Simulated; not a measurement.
**CH2Ga (quartet): PBE, r2SCAN, PBE0, B3LYP, wB97M-V, B2PLYP over vertical spin and charge gaps, cc-pVTZ**

How well do these functionals follow the top wave-function level for CH2Ga (quartet) over vertical spin and charge gaps?

Computed with an electronic-structure code, Gaussian basis. Level: cc-pVTZ, all electrons in the functionals, frozen cores in the correlation of double hybrids and RPA.

Plan: PBE, r2SCAN, PBE0, B3LYP, wB97M-V, B2PLYP, at charge 0, quartet; charge 0, doublet; charge 0, sextet; charge 1, triplet; charge 1, quintet.

12 further runs of the same task are left out: 7 for a known fault of the program, 5 set aside as unsound or not needed.

## 1. The geometry

The geometry is a PBE0/def2-TZVP stationary point (not a proven minimum). No spin-orbit coupling is included. The filled d shell of Ga may be among the frozen orbitals whatever the setting's name suggests; the logs give the count.

4 atoms, charge 0, spin multiplicity 4.

Atoms are counted from 1 here; the program's logs count them from 0.

Bond lengths: C1–Ga2 1.979 Å, C1–H3 1.085 Å, C1–H4 1.085 Å. Angles: Ga2–C1–H3 120.7°, Ga2–C1–H4 120.7°, H3–C1–H4 118.7°.

Geometry (Å):

```xyz
4
CH2Ga
C     0.0000    0.0000    1.6343
Ga    0.0000    0.0000   -0.3448
H     0.0000    0.9334    2.1876
H     0.0000   -0.9334    2.1876
```

No dispersion term is added; wB97M-V holds VV10 nonlocal correlation. B3LYP takes the VWN-RPA correlation.

The geometry shown and the zero of energy belong to the point charge 0, quartet. The yardstick, UCCSD(T), and other wave-function levels (R restricted, U unrestricted, valence and pair active spaces) come from earlier runs.

## 2. PBE, charge 0, quartet

in.yaml reads:

```yaml
crystal:
  periodic: [false, false, false]
  atoms:
    - {symbol: C, position_ang: [0.000000, 0.000000, 1.634303]}
    - {symbol: Ga, position_ang: [0.000000, 0.000000, -0.344779]}
    - {symbol: H, position_ang: [0.000000, 0.933392, 2.187576]}
    - {symbol: H, position_ang: [0.000000, -0.933392, 2.187576]}
basis:
  gaussian: {orbitals: cc-pVTZ}
magnetization: {spin_polarized: true, initial_magnetization: 3}
hamiltonian: {xc: {name: PBE}}
output: {orbitals: {seedname: orbitals}}
```

Launch:

```sh
> dft run in.yaml --threads 2 --pin off --events-out ev --progress --plain --max-ram 24576MiB --backend cuda --devices 0, --max-vram 18GiB
```

What it wrote (excerpt; [...] marks lines left out):

```text
Functional definition: PBE
  name "PBE"
  cite "Perdew, Burke & Ernzerhof, Phys. Rev. Lett. 77, 3865 (1996) doi:10.1103/PhysRevLett.77.3865"
  parent pbe
[...]
647 factors; their error is unknown
[...]
mean field -53434.87094289 eV, -1963.6952876946 hartree, gradient 6.2e-6 eV, S^2 3.754752; 4 other end points of the search recorded, 0 dependent functions left out
reference -53434.87097792 eV, -1963.6952889822 hartree; 21, 18 occupied and 80, 83 virtual orbitals, 647 factors
Total energy: -53434.87097792 eV, -1963.6952889822 hartree
```

Wall time 6.5 s (1 × H100 (card shared with other runs) with 2 threads of AMD EPYC 7R13, shared host); peak host memory 0.77 GiB.

From the report: ⟨S²⟩ of the determinant 3.755 (pure quartet: 3.75).

## 3. PBE, charge 0, doublet

Edit in.yaml of step 2 so:

```diff
@@ -9,3 +9,3 @@
   gaussian: {orbitals: cc-pVTZ}
-magnetization: {spin_polarized: true, initial_magnetization: 3}
+magnetization: {spin_polarized: true, initial_magnetization: 1}
 hamiltonian: {xc: {name: PBE}}
```

The command is unchanged.

What it wrote (excerpt; [...] marks lines left out):

```text
Functional definition: PBE
  name "PBE"
  cite "Perdew, Burke & Ernzerhof, Phys. Rev. Lett. 77, 3865 (1996) doi:10.1103/PhysRevLett.77.3865"
  parent pbe
[...]
647 factors; their error is unknown
[...]
mean field -53437.10589533 eV, -1963.7774206820 hartree, gradient 1.1e-5 eV, S^2 0.753707; 4 other end points of the search recorded, 0 dependent functions left out
reference -53437.10592714 eV, -1963.7774218512 hartree; 20, 19 occupied and 81, 82 virtual orbitals, 647 factors
Total energy: -53437.10592714 eV, -1963.7774218512 hartree
```

Run time: 12 s. Hardware: 1 × H100 (card shared with other runs) with 2 threads of AMD EPYC 7R13, shared host; peak host memory 0.77 GiB.

From the report: ⟨S²⟩ of the determinant 0.754 (pure doublet: 0.75).

From charge 0, quartet: -215.6 kJ/mol.

## 4. PBE, charge 0, sextet

Edit in.yaml of step 3 so:

```diff
@@ -9,3 +9,3 @@
   gaussian: {orbitals: cc-pVTZ}
-magnetization: {spin_polarized: true, initial_magnetization: 1}
+magnetization: {spin_polarized: true, initial_magnetization: 5}
 hamiltonian: {xc: {name: PBE}}
```

Launched as before.

What it wrote (excerpt; [...] marks lines left out):

```text
Functional definition: PBE
  name "PBE"
  cite "Perdew, Burke & Ernzerhof, Phys. Rev. Lett. 77, 3865 (1996) doi:10.1103/PhysRevLett.77.3865"
  parent pbe
[...]
647 factors; their error is unknown
[...]
mean field -53427.92391478 eV, -1963.4399891205 hartree, gradient 2.7e-5 eV, S^2 8.755520; 0 other end points of the search recorded, 0 dependent functions left out
reference -53427.92394866 eV, -1963.4399903656 hartree; 22, 17 occupied and 79, 84 virtual orbitals, 647 factors
Total energy: -53427.92394866 eV, -1963.4399903656 hartree
```

Wall time 4.5 s (1 × H100 (card shared with other runs) with 2 threads of AMD EPYC 7R13, shared host); peak host memory 0.77 GiB.

From the report: ⟨S²⟩ of the determinant 8.756 (pure sextet: 8.75).

From charge 0, quartet: +670.3 kJ/mol.

## 5. PBE, charge 1, triplet

Edit in.yaml of step 4 so:

```diff
@@ -9,3 +9,4 @@
   gaussian: {orbitals: cc-pVTZ}
-magnetization: {spin_polarized: true, initial_magnetization: 5}
+total_charge: 1
+magnetization: {spin_polarized: true, initial_magnetization: 2}
 hamiltonian: {xc: {name: PBE}}
```

Launched as before.

What it wrote (excerpt; [...] marks lines left out):

```text
Functional definition: PBE
  name "PBE"
  cite "Perdew, Burke & Ernzerhof, Phys. Rev. Lett. 77, 3865 (1996) doi:10.1103/PhysRevLett.77.3865"
  parent pbe
[...]
647 factors; their error is unknown
[...]
mean field -53429.07897799 eV, -1963.4824369108 hartree, gradient 1.3e-5 eV, S^2 2.006559; 0 other end points of the search recorded, 0 dependent functions left out
reference -53429.07901730 eV, -1963.4824383552 hartree; 20, 18 occupied and 81, 83 virtual orbitals, 647 factors
Total energy: -53429.07901730 eV, -1963.4824383552 hartree
```

Wall time 6.5 s (1 × H100 (card shared with other runs) with 2 threads of AMD EPYC 7R13, shared host); peak host memory 0.77 GiB.

From the report: ⟨S²⟩ of the determinant 2.007 (pure triplet: 2.00).

From charge 0, quartet: +558.8 kJ/mol.

## 6. PBE, charge 1, quintet

Edit in.yaml of step 5 so:

```diff
@@ -10,3 +10,3 @@
 total_charge: 1
-magnetization: {spin_polarized: true, initial_magnetization: 2}
+magnetization: {spin_polarized: true, initial_magnetization: 4}
 hamiltonian: {xc: {name: PBE}}
```

Same command.

What it wrote (excerpt; [...] marks lines left out):

```text
Functional definition: PBE
  name "PBE"
  cite "Perdew, Burke & Ernzerhof, Phys. Rev. Lett. 77, 3865 (1996) doi:10.1103/PhysRevLett.77.3865"
  parent pbe
[...]
647 factors; their error is unknown
[...]
mean field -53422.13447656 eV, -1963.2272311904 hartree, gradient 3.5e-5 eV, S^2 6.004633; 10 other end points of the search recorded, 0 dependent functions left out
reference -53422.13451563 eV, -1963.2272326261 hartree; 21, 17 occupied and 80, 84 virtual orbitals, 647 factors
Total energy: -53422.13451563 eV, -1963.2272326261 hartree
```

Run time: 17 s. Hardware: 1 × H100 (card shared with other runs) with 2 threads of AMD EPYC 7R13, shared host; peak host memory 0.77 GiB.

From the report: ⟨S²⟩ of the determinant 6.005 (pure quintet: 6.00).

From charge 0, quartet: +1228.9 kJ/mol.

## 7. r2SCAN, charge 0, quartet

Edit in.yaml of step 6 so:

```diff
@@ -9,5 +9,4 @@
   gaussian: {orbitals: cc-pVTZ}
-total_charge: 1
-magnetization: {spin_polarized: true, initial_magnetization: 4}
-hamiltonian: {xc: {name: PBE}}
-output: {orbitals: {seedname: orbitals}}
+magnetization: {spin_polarized: true, initial_magnetization: 3}
+hamiltonian: {xc: {name: r2SCAN}}
+output: {forces: true}
```

Same command.

What it wrote:

```text
Functional definition: r2SCAN
  name "r2SCAN"
  cite "Furness, Kaplan, Ning, Perdew & Sun, J. Phys. Chem. Lett. 11, 8208 (2020) doi:10.1021/acs.jpclett.0c02405"
  cite "Furness, Kaplan, Ning, Perdew & Sun, J. Phys. Chem. Lett. 11, 9248 (2020) doi:10.1021/acs.jpclett.0c03077"
  parent r2scan
  parameter k0 = 0.174
  parameter k1 = 0.065
  parameter a1 = 4.9479
  exchange = r2scan_x(k0 = k0, k1 = k1, a1 = a1)
  correlation = r2scan_c
647 factors; their error is unknown
mean field evaluation 1: about -53438.2440 eV, gradient 3.2e1 eV
mean field evaluation 2: about -53417.7014 eV, gradient 5.6e1 eV
mean field evaluation 4: about -53443.5127 eV, gradient 1.7e0 eV
mean field evaluation 8: about -53443.5324 eV, gradient 1.4e-1 eV
mean field evaluation 16: about -53443.5325 eV, gradient 5.8e-5 eV
mean field evaluation 32: about -53443.0757 eV, gradient 4.4e-1 eV
mean field -53443.53252572 eV, -1964.0135949929 hartree, gradient 7.2e-6 eV, S^2 3.760323; 4 other end points of the search recorded, 0 dependent functions left out
the calculation of the forces begins
reference -53443.53253928 eV, -1964.0135954911 hartree; 21, 18 occupied and 80, 83 virtual orbitals, 647 factors
Total energy: -53443.53253928 eV, -1964.0135954911 hartree
Atom 0 at     0.000000     0.000000     1.634303 Å, force     0.000000     0.000000    -0.055124 eV/Å
Atom 1 at     0.000000     0.000000    -0.344779 Å, force    -0.000000     0.000000     0.053675 eV/Å
Atom 2 at     0.000000     0.933392     2.187576 Å, force     0.000000    -0.027565     0.000725 eV/Å
Atom 3 at     0.000000    -0.933392     2.187576 Å, force    -0.000000     0.027565     0.000725 eV/Å
Dipole moment:    -0.000000     0.000000     0.208938 e Å
```

It took 8.5 s on 1 × H100 (card shared with other runs) with 2 threads of AMD EPYC 7R13, shared host; peak host memory 0.79 GiB.

From the report: ⟨S²⟩ of the determinant 3.760 (pure quartet: 3.75).

## 8. r2SCAN, charge 0, doublet

Edit in.yaml of step 7 so:

```diff
@@ -9,4 +9,3 @@
   gaussian: {orbitals: cc-pVTZ}
-magnetization: {spin_polarized: true, initial_magnetization: 3}
+magnetization: {spin_polarized: true, initial_magnetization: 1}
 hamiltonian: {xc: {name: r2SCAN}}
-output: {forces: true}
```

The command is unchanged.

What it wrote (excerpt; [...] marks lines left out):

```text
Functional definition: r2SCAN
  name "r2SCAN"
  cite "Furness, Kaplan, Ning, Perdew & Sun, J. Phys. Chem. Lett. 11, 8208 (2020) doi:10.1021/acs.jpclett.0c02405"
  cite "Furness, Kaplan, Ning, Perdew & Sun, J. Phys. Chem. Lett. 11, 9248 (2020) doi:10.1021/acs.jpclett.0c03077"
  parent r2scan
[...]
647 factors; their error is unknown
[...]
mean field -53445.59099757 eV, -1964.0892424381 hartree, gradient 2.4e-5 eV, S^2 0.756743; 5 other end points of the search recorded, 0 dependent functions left out
reference -53445.59101038 eV, -1964.0892429087 hartree; 20, 19 occupied and 81, 82 virtual orbitals, 647 factors
Total energy: -53445.59101038 eV, -1964.0892429087 hartree
```

It took 14 s on 1 × H100 (card shared with other runs) with 2 threads of AMD EPYC 7R13, shared host; peak host memory 0.79 GiB.

From the report: ⟨S²⟩ of the determinant 0.757 (pure doublet: 0.75).

From charge 0, quartet: -198.6 kJ/mol.

## 9. r2SCAN, charge 0, sextet

Edit in.yaml of step 8 so:

```diff
@@ -9,3 +9,4 @@
   gaussian: {orbitals: cc-pVTZ}
-magnetization: {spin_polarized: true, initial_magnetization: 1}
+magnetization: {spin_polarized: true, initial_magnetization: 5}
 hamiltonian: {xc: {name: r2SCAN}}
+output: {forces: true}
```

Launched as before.

What it wrote:

```text
Functional definition: r2SCAN
  name "r2SCAN"
  cite "Furness, Kaplan, Ning, Perdew & Sun, J. Phys. Chem. Lett. 11, 8208 (2020) doi:10.1021/acs.jpclett.0c02405"
  cite "Furness, Kaplan, Ning, Perdew & Sun, J. Phys. Chem. Lett. 11, 9248 (2020) doi:10.1021/acs.jpclett.0c03077"
  parent r2scan
  parameter k0 = 0.174
  parameter k1 = 0.065
  parameter a1 = 4.9479
  exchange = r2scan_x(k0 = k0, k1 = k1, a1 = a1)
  correlation = r2scan_c
647 factors; their error is unknown
mean field evaluation 1: about -53435.1672 eV, gradient 2.1e1 eV
mean field evaluation 2: about -53434.9817 eV, gradient 2.2e1 eV
mean field evaluation 4: about -53437.0022 eV, gradient 6.7e-1 eV
mean field evaluation 8: about -53436.9928 eV, gradient 1.2e-1 eV
mean field evaluation 16: about -53436.9929 eV, gradient 4.7e-5 eV
mean field -53436.99285763 eV, -1963.7732666231 hartree, gradient 4.7e-5 eV, S^2 8.760218; 0 other end points of the search recorded, 0 dependent functions left out
the calculation of the forces begins
reference -53436.99287018 eV, -1963.7732670843 hartree; 22, 17 occupied and 79, 84 virtual orbitals, 647 factors
Total energy: -53436.99287018 eV, -1963.7732670843 hartree
Atom 0 at     0.000000     0.000000     1.634303 Å, force     0.000000     0.000000     5.714119 eV/Å
Atom 1 at     0.000000     0.000000    -0.344779 Å, force     0.000000     0.000000    -4.097124 eV/Å
Atom 2 at     0.000000     0.933392     2.187576 Å, force    -0.000000     0.775662    -0.808497 eV/Å
Atom 3 at     0.000000    -0.933392     2.187576 Å, force    -0.000000    -0.775662    -0.808497 eV/Å
Dipole moment:    -0.000000     0.000000     0.825311 e Å
```

Wall time 6.5 s (1 × H100 (card shared with other runs) with 2 threads of AMD EPYC 7R13, shared host); peak host memory 0.78 GiB.

From the report: ⟨S²⟩ of the determinant 8.760 (pure sextet: 8.75).

From charge 0, quartet: +631.0 kJ/mol.

## 10. r2SCAN, charge 1, triplet

Edit in.yaml of step 9 so:

```diff
@@ -9,3 +9,4 @@
   gaussian: {orbitals: cc-pVTZ}
-magnetization: {spin_polarized: true, initial_magnetization: 5}
+total_charge: 1
+magnetization: {spin_polarized: true, initial_magnetization: 2}
 hamiltonian: {xc: {name: r2SCAN}}
```

The command is unchanged.

What it wrote:

```text
Functional definition: r2SCAN
  name "r2SCAN"
  cite "Furness, Kaplan, Ning, Perdew & Sun, J. Phys. Chem. Lett. 11, 8208 (2020) doi:10.1021/acs.jpclett.0c02405"
  cite "Furness, Kaplan, Ning, Perdew & Sun, J. Phys. Chem. Lett. 11, 9248 (2020) doi:10.1021/acs.jpclett.0c03077"
  parent r2scan
  parameter k0 = 0.174
  parameter k1 = 0.065
  parameter a1 = 4.9479
  exchange = r2scan_x(k0 = k0, k1 = k1, a1 = a1)
  correlation = r2scan_c
647 factors; their error is unknown
mean field evaluation 1: about -53422.9487 eV, gradient 5.2e1 eV
mean field evaluation 2: about -53345.5277 eV, gradient 9.5e1 eV
mean field evaluation 4: about -53437.3609 eV, gradient 6.7e0 eV
mean field evaluation 8: about -53437.6126 eV, gradient 2.0e-1 eV
mean field evaluation 16: about -53437.6009 eV, gradient 2.7e-5 eV
mean field -53437.60091629 eV, -1963.7956123667 hartree, gradient 3.1e-5 eV, S^2 2.015492; 0 other end points of the search recorded, 0 dependent functions left out
the calculation of the forces begins
reference -53437.60093065 eV, -1963.7956128945 hartree; 20, 18 occupied and 81, 83 virtual orbitals, 647 factors
Total energy: -53437.60093065 eV, -1963.7956128945 hartree
Atom 0 at     0.000000     0.000000     1.634303 Å, force     0.000000     0.000000     0.148017 eV/Å
Atom 1 at     0.000000     0.000000    -0.344779 Å, force    -0.000000     0.000000     0.265340 eV/Å
Atom 2 at     0.000000     0.933392     2.187576 Å, force    -0.000000     0.195876    -0.206679 eV/Å
Atom 3 at     0.000000    -0.933392     2.187576 Å, force    -0.000000    -0.195876    -0.206679 eV/Å
Dipole moment:    -0.000000     0.000000     0.092497 e Å
```

Run time: 6 s. Hardware: 1 × H100 (card shared with other runs) with 2 threads of AMD EPYC 7R13, shared host; peak host memory 0.78 GiB.

From the report: ⟨S²⟩ of the determinant 2.015 (pure triplet: 2.00).

From charge 0, quartet: +572.3 kJ/mol.

## 11. r2SCAN, charge 1, quintet

Edit in.yaml of step 10 so:

```diff
@@ -10,4 +10,3 @@
 total_charge: 1
-magnetization: {spin_polarized: true, initial_magnetization: 2}
+magnetization: {spin_polarized: true, initial_magnetization: 4}
 hamiltonian: {xc: {name: r2SCAN}}
-output: {forces: true}
```

Same command.

What it wrote (excerpt; [...] marks lines left out):

```text
Functional definition: r2SCAN
  name "r2SCAN"
  cite "Furness, Kaplan, Ning, Perdew & Sun, J. Phys. Chem. Lett. 11, 8208 (2020) doi:10.1021/acs.jpclett.0c02405"
  cite "Furness, Kaplan, Ning, Perdew & Sun, J. Phys. Chem. Lett. 11, 9248 (2020) doi:10.1021/acs.jpclett.0c03077"
  parent r2scan
[...]
647 factors; their error is unknown
[...]
mean field -53431.03859442 eV, -1963.5544514863 hartree, gradient 1.4e-5 eV, S^2 6.008770; 5 other end points of the search recorded, 0 dependent functions left out
reference -53431.03860884 eV, -1963.5544520159 hartree; 21, 17 occupied and 80, 84 virtual orbitals, 647 factors
Total energy: -53431.03860884 eV, -1963.5544520159 hartree
```

It took 10 s on 1 × H100 (card shared with other runs) with 2 threads of AMD EPYC 7R13, shared host; peak host memory 0.79 GiB.

From the report: ⟨S²⟩ of the determinant 6.009 (pure quintet: 6.00).

From charge 0, quartet: +1205.5 kJ/mol.

## 12. PBE0, charge 0, quartet

Edit in.yaml of step 11 so:

```diff
@@ -9,4 +9,4 @@
   gaussian: {orbitals: cc-pVTZ}
-total_charge: 1
-magnetization: {spin_polarized: true, initial_magnetization: 4}
-hamiltonian: {xc: {name: r2SCAN}}
+magnetization: {spin_polarized: true, initial_magnetization: 3}
+hamiltonian: {xc: {name: PBE0}}
+output: {forces: true, orbitals: {seedname: orbitals}}
```

The command is unchanged.

What it wrote (excerpt; [...] marks lines left out):

```text
Functional definition: PBE0
  name "PBE0"
  cite "Adamo & Barone, J. Chem. Phys. 110, 6158 (1999) doi:10.1063/1.478522"
  cite "Perdew, Burke & Ernzerhof, Phys. Rev. Lett. 77, 3865 (1996) doi:10.1103/PhysRevLett.77.3865"
  parent pbe
[...]
693 factors; their error is unknown
[...]
mean field -53436.20002911 eV, -1963.7441307126 hartree, gradient 1.2e-5 eV, S^2 3.757449; 1 other end points of the search recorded, 0 dependent functions left out
[...]
Total energy: -53436.20005545 eV, -1963.7441316806 hartree
Atom 0 at     0.000000     0.000000     1.634303 Å, force     0.000000     0.000000     0.035718 eV/Å
Atom 1 at     0.000000     0.000000    -0.344779 Å, force     0.000000    -0.000000    -0.002811 eV/Å
Atom 2 at     0.000000     0.933392     2.187576 Å, force    -0.000000    -0.018955    -0.016454 eV/Å
Atom 3 at     0.000000    -0.933392     2.187576 Å, force    -0.000000     0.018955    -0.016454 eV/Å
Dipole moment:    -0.000000     0.000000     0.211750 e Å
```

Run time: 6.5 s. Hardware: 1 × H100 (card shared with other runs) with 2 threads of AMD EPYC 7R13, shared host; peak host memory 0.79 GiB.

From the report: ⟨S²⟩ of the determinant 3.757 (pure quartet: 3.75).

## 13. PBE0, charge 0, doublet

Edit in.yaml of step 12 so:

```diff
@@ -9,4 +9,4 @@
   gaussian: {orbitals: cc-pVTZ}
-magnetization: {spin_polarized: true, initial_magnetization: 3}
+magnetization: {spin_polarized: true, initial_magnetization: 1}
 hamiltonian: {xc: {name: PBE0}}
-output: {forces: true, orbitals: {seedname: orbitals}}
+output: {orbitals: {seedname: orbitals}}
```

Launched as before.

What it wrote (excerpt; [...] marks lines left out):

```text
Functional definition: PBE0
  name "PBE0"
  cite "Adamo & Barone, J. Chem. Phys. 110, 6158 (1999) doi:10.1063/1.478522"
  cite "Perdew, Burke & Ernzerhof, Phys. Rev. Lett. 77, 3865 (1996) doi:10.1103/PhysRevLett.77.3865"
  parent pbe
[...]
693 factors; their error is unknown
[...]
mean field -53438.34754683 eV, -1963.8230505330 hartree, gradient 2.3e-5 eV, S^2 0.754602; 4 other end points of the search recorded, 0 dependent functions left out
reference -53438.34756985 eV, -1963.8230513791 hartree; 20, 19 occupied and 81, 82 virtual orbitals, 693 factors
Total energy: -53438.34756985 eV, -1963.8230513791 hartree
```

Wall time 6 s (1 × H100 (card shared with other runs) with 2 threads of AMD EPYC 7R13, shared host); peak host memory 0.78 GiB.

From the report: ⟨S²⟩ of the determinant 0.755 (pure doublet: 0.75).

From charge 0, quartet: -207.2 kJ/mol.

## 14. PBE0, charge 0, sextet

Edit in.yaml of step 13 so:

```diff
@@ -9,4 +9,4 @@
   gaussian: {orbitals: cc-pVTZ}
-magnetization: {spin_polarized: true, initial_magnetization: 1}
+magnetization: {spin_polarized: true, initial_magnetization: 5}
 hamiltonian: {xc: {name: PBE0}}
-output: {orbitals: {seedname: orbitals}}
+output: {forces: true, orbitals: {seedname: orbitals}}
```

Same command.

What it wrote (excerpt; [...] marks lines left out):

```text
Functional definition: PBE0
  name "PBE0"
  cite "Adamo & Barone, J. Chem. Phys. 110, 6158 (1999) doi:10.1063/1.478522"
  cite "Perdew, Burke & Ernzerhof, Phys. Rev. Lett. 77, 3865 (1996) doi:10.1103/PhysRevLett.77.3865"
  parent pbe
[...]
693 factors; their error is unknown
[...]
mean field -53429.52656166 eV, -1963.4988853071 hartree, gradient 2.5e-5 eV, S^2 8.756382; 0 other end points of the search recorded, 0 dependent functions left out
[...]
Total energy: -53429.52658731 eV, -1963.4988862496 hartree
Atom 0 at     0.000000     0.000000     1.634303 Å, force     0.000000    -0.000000     5.814857 eV/Å
Atom 1 at     0.000000     0.000000    -0.344779 Å, force    -0.000000     0.000000    -4.174448 eV/Å
Atom 2 at     0.000000     0.933392     2.187576 Å, force     0.000000     0.799593    -0.820205 eV/Å
Atom 3 at     0.000000    -0.933392     2.187576 Å, force    -0.000000    -0.799593    -0.820205 eV/Å
Dipole moment:    -0.000000     0.000000     0.833805 e Å
```

Run time: 4.3 s. Hardware: 1 × H100 (card shared with other runs) with 2 threads of AMD EPYC 7R13, shared host; peak host memory 0.8 GiB.

From the report: ⟨S²⟩ of the determinant 8.756 (pure sextet: 8.75).

From charge 0, quartet: +643.9 kJ/mol.

(Continued in part 2 of 3.)
